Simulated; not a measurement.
# BGe (doublet): correlated methods under varied settings at distance Ge1–B2 = 4.470 Å

Aim: run BGe (doublet) at one geometry under a spread of methods and options, and see what each costs and gives.

Program: an electronic-structure code, Gaussian basis. Level of theory: the settings change from run to run. These are calculated values, not measurements.

22 further runs of the same task are left out: 3 for a known fault of the program, 15 that didn't finish, 4 set aside as unsound or not needed.

## Step 1: What is computed

The geometry derives from a PBE0/def2-TZVP stationary point (not a proven minimum). One bond is set to the value named and the two fragments are kept rigid. No spin-orbit coupling is included. The filled d shell of Ge may be among the frozen orbitals whatever the setting's name suggests; the logs give the count.

2 atoms, charge 0, spin multiplicity 2.

Atoms are counted from 1 here; the program's logs count them from 0.

No contacts short enough for the rule that draws bonds.

As a file:

```xyz
2
charge 0, multiplicity 2
Ge    0.0000    0.0000    0.0000
B     0.0000    0.0000    4.4700
```

## Step 2: CASSCF(5,5)/cc-pVDZ

in.yaml

```yaml
crystal:
  periodic: [false, false, false]
  atoms:
    - {symbol: Ge, position_ang: [0.000000, 0.000000, 0.000000]}
    - {symbol: B, position_ang: [0.000000, 0.000000, 4.470000]}
basis:
  gaussian: {orbitals: cc-pVDZ}
magnetization: {spin_polarized: false, initial_magnetization: 1}
correlation: {active_space: {window: {electrons: 5, orbitals: 5}, states: [{multiplicity: 2, weights: [0.5, 1]}], root: 0}}
```

Started as:

```bash
$ dft run in.yaml --threads 1 --pin off --events-out ev --progress --plain --max-ram 2393MiB
```

The program printed:

```text
Functional definition: HF
  name "HF"
  cite "Fock, Z. Phys. 61, 126 (1930) doi:10.1007/BF01340294"
  parent pbe
  exchange = exact_x
  correlation = 0
740 factors; integrals over basis functions are off by at most 1.5e-7 eV
mean field evaluation 1: about -57133.8160 eV, gradient 1.1e1 eV
mean field evaluation 2: about -57133.8203 eV, gradient 1.1e1 eV
mean field evaluation 4: about -57133.4691 eV, gradient 1.9e1 eV
mean field evaluation 8: about -57137.2806 eV, gradient 1.8e0 eV
mean field evaluation 16: about -57137.3341 eV, gradient 9.2e-7 eV
mean field evaluation 32: about -57136.0614 eV, gradient 9.6e0 eV
mean field evaluation 64: about -57137.2780 eV, gradient 1.0e-6 eV
mean field evaluation 96: about -57137.3311 eV, gradient 2.4e-2 eV
mean field evaluation 128: about -57137.2780 eV, gradient 1.9e-4 eV
mean field evaluation 160: about -57137.2945 eV, gradient 1.9e0 eV
mean field evaluation 192: about -57137.3302 eV, gradient 2.8e-1 eV
mean field evaluation 224: about -57137.2561 eV, gradient 7.2e-4 eV
mean field evaluation 256: about -57137.3074 eV, gradient 7.8e-1 eV
mean field evaluation 288: about -57133.6263 eV, gradient 1.9e1 eV
mean field -57137.33412129 eV, -2099.7582998814 hartree, gradient 1.7e-6 eV, S^2 0.750000; 20 other end points of the search recorded, 0 dependent functions left out
reference -57137.33412129 eV, -2099.7582998814 hartree; 19, 18 occupied and 22, 23 virtual orbitals, 740 factors
state -57139.15884881 eV, -2099.8253573808 hartree
state -57139.13669871 eV, -2099.8245433797 hartree
an earlier search ended where averaged states of different weights were degenerate, so these states were given the mean of their weights and the orbitals were optimised with it; in the result, neighbours among these states lie up to 2.2e-2 eV apart
Total energy: -57139.15884881 eV, -2099.8253573808 hartree
```

It took 8.5 s on 1 thread of Arm Neoverse V2, shared host.

From the report: 100 determinants; active occupations (of the averaged states) 1.97, 1.03, 1.00, 0.51, 0.48.

## Step 3: BCCD/cc-pVDZ

in.yaml

```yaml
crystal:
  periodic: [false, false, false]
  atoms:
    - {symbol: Ge, position_ang: [0.000000, 0.000000, 0.000000]}
    - {symbol: B, position_ang: [0.000000, 0.000000, 4.470000]}
basis:
  gaussian: {orbitals: cc-pVDZ}
magnetization: {spin_polarized: false, initial_magnetization: 1}
hamiltonian: {xc: {name: PBE}}
correlation: {method: bccd, electrons: outside_noble_gas}
scf: {lower_state_search: full}
output: {forces: true}
```

Launched as before.

The program printed, shortened:

```text
Functional definition: PBE
  name "PBE"
  cite "Perdew, Burke & Ernzerhof, Phys. Rev. Lett. 77, 3865 (1996) doi:10.1103/PhysRevLett.77.3865"
  parent pbe
[...]
462 factors; integrals over basis functions are off by at most 2.5e-4 eV
[...]
mean field -57175.61666196 eV, -2101.1651573019 hartree, gradient 8.6e-7 eV, S^2 0.750000; 17 other end points of the search recorded, 0 dependent functions left out
[...]
unrestricted determinant -57139.09833584 eV, -2099.8231335700 hartree, S^2 1.7665
15 core orbitals not correlated: weight in the atoms' cores, before any rotation towards them, 1.000 or more for the frozen orbitals, at most 0.000 for the correlated occupied ones
reference -57135.51623259 eV, -2099.6914937036 hartree; 4, 3 occupied and 22, 23 virtual orbitals, 462 factors
second order -4.23163196 eV of doubles, -0.37502314 eV of singles
cycle   1  -4.21098170 eV  change    -1.2e0 eV  update   1.5e-1
[...]
cycle  43  -6.40237852 eV  change    7.6e-8 eV  update   2.5e-8
WARN: these amplitudes may be one of several solutions (largest doubles amplitude 0.13, level shift 5.86 eV)
[...]
Total energy: -57141.91861111 eV, -2099.9267767747 hartree
Atom 0 at     0.000000     0.000000     0.000000 Å, force     0.000000    -0.000000     0.024702 eV/Å
Atom 1 at     0.000000     0.000000     4.470000 Å, force    -0.000000    -0.000000    -0.024702 eV/Å
Dipole moment:     0.000000     0.000000    -0.002849 e Å
```

Run time: 14 s. Hardware: 1 thread of Arm Neoverse V2, shared host.

From the report: correlation -6.4024 eV; largest double amplitude 0.13. The report flags that the cluster equations may have other roots.

## Step 4: CCSDT/cc-pVDZ

in.yaml

```yaml
crystal:
  periodic: [false, false, false]
  atoms:
    - {symbol: Ge, position_ang: [0.000000, 0.000000, 0.000000]}
    - {symbol: B, position_ang: [0.000000, 0.000000, 4.470000]}
basis:
  gaussian: {orbitals: cc-pVDZ}
magnetization: {spin_polarized: false, initial_magnetization: 1}
hamiltonian: {xc: {name: B3LYP}}
correlation: {method: ccsdt, electrons: valence}
```

Same command.

The program printed, shortened:

```text
Functional definition: B3LYP
  name "B3LYP"
  cite "Stephens, Devlin, Chabalowski & Frisch, J. Phys. Chem. 98, 11623 (1994) doi:10.1021/j100096a001"
  cite "Becke, Phys. Rev. A 38, 3098 (1988) doi:10.1103/PhysRevA.38.3098"
  cite "Lee, Yang & Parr, Phys. Rev. B 37, 785 (1988) doi:10.1103/PhysRevB.37.785"
  cite "Vosko, Wilk & Nusair, Can. J. Phys. 58, 1200 (1980) doi:10.1139/p80-159"
[...]
740 factors; integrals over basis functions are off by at most 1.5e-7 eV
[...]
mean field -57186.61934371 eV, -2101.5694983985 hartree, gradient 2.0e-6 eV, S^2 0.750000; 11 other end points of the search recorded, 0 dependent functions left out
[...]
unrestricted determinant -57139.09835110 eV, -2099.8231341311 hartree, S^2 1.7665
10 core orbitals not correlated: weight in the atoms' cores, before any rotation towards them, 1.000 or more for the frozen orbitals, at most 0.000 for the correlated occupied ones
reference -57135.75122065 eV, -2099.7001293558 hartree; 9, 8 occupied and 22, 23 virtual orbitals, 740 factors
second order -4.58126522 eV of doubles, -0.41325223 eV of singles
cycle   1  -4.64748747 eV  change    -1.2e0 eV  update   1.5e-1
[...]
cycle 144  -6.91263957 eV  change    1.5e-7 eV  update   7.5e-7
WARN: these amplitudes may be one of several solutions (largest doubles amplitude 0.80, level shift 5.68 eV)
Total energy: -57142.66386023 eV, -2099.9541641746 hartree
```

Wall time 1.7 min (1 thread of Arm Neoverse V2, shared host); peak memory 0.29 GiB.

From the report: correlation -6.9126 eV; T1 0.021; largest double amplitude 0.80. The orbitals are Kohn-Sham ones, so correlation energy and T1 don't compare with those on Hartree-Fock orbitals. The report flags that the cluster equations may have other roots.

## Step 5: All runs side by side

 † marks a result that the program doubts.

| level | correlated | functions | energy (eV) | time |
| --- | --- | --- | --- | --- |
| CASSCF(5,5)/cc-pVDZ (lowest root of an average) |  | 41 | -57139.1588 | 8.5 s |
| BCCD/cc-pVDZ (on PBE orbitals) † | outside noble gas | 41 | -57141.9186 | 14 s |
| CCSDT/cc-pVDZ (on B3LYP orbitals) † | valence | 41 | -57142.6639 | 1.7 min |

## Step 6: What came out

```
quantity                                                   value
    runs                                                       3
quickest  CASSCF(5,5)/cc-pVDZ (lowest root of an average), 8.5 s
 slowest            CCSDT/cc-pVDZ (on B3LYP orbitals) †, 1.7 min
```

In words: Total energies in different bases, with other cores or another treatment of relativity can't be set against each other. CCSDT/cc-pVDZ (on B3LYP orbitals) † took 12 times as long as CASSCF(5,5)/cc-pVDZ (lowest root of an average); the jobs differ in more than the method.
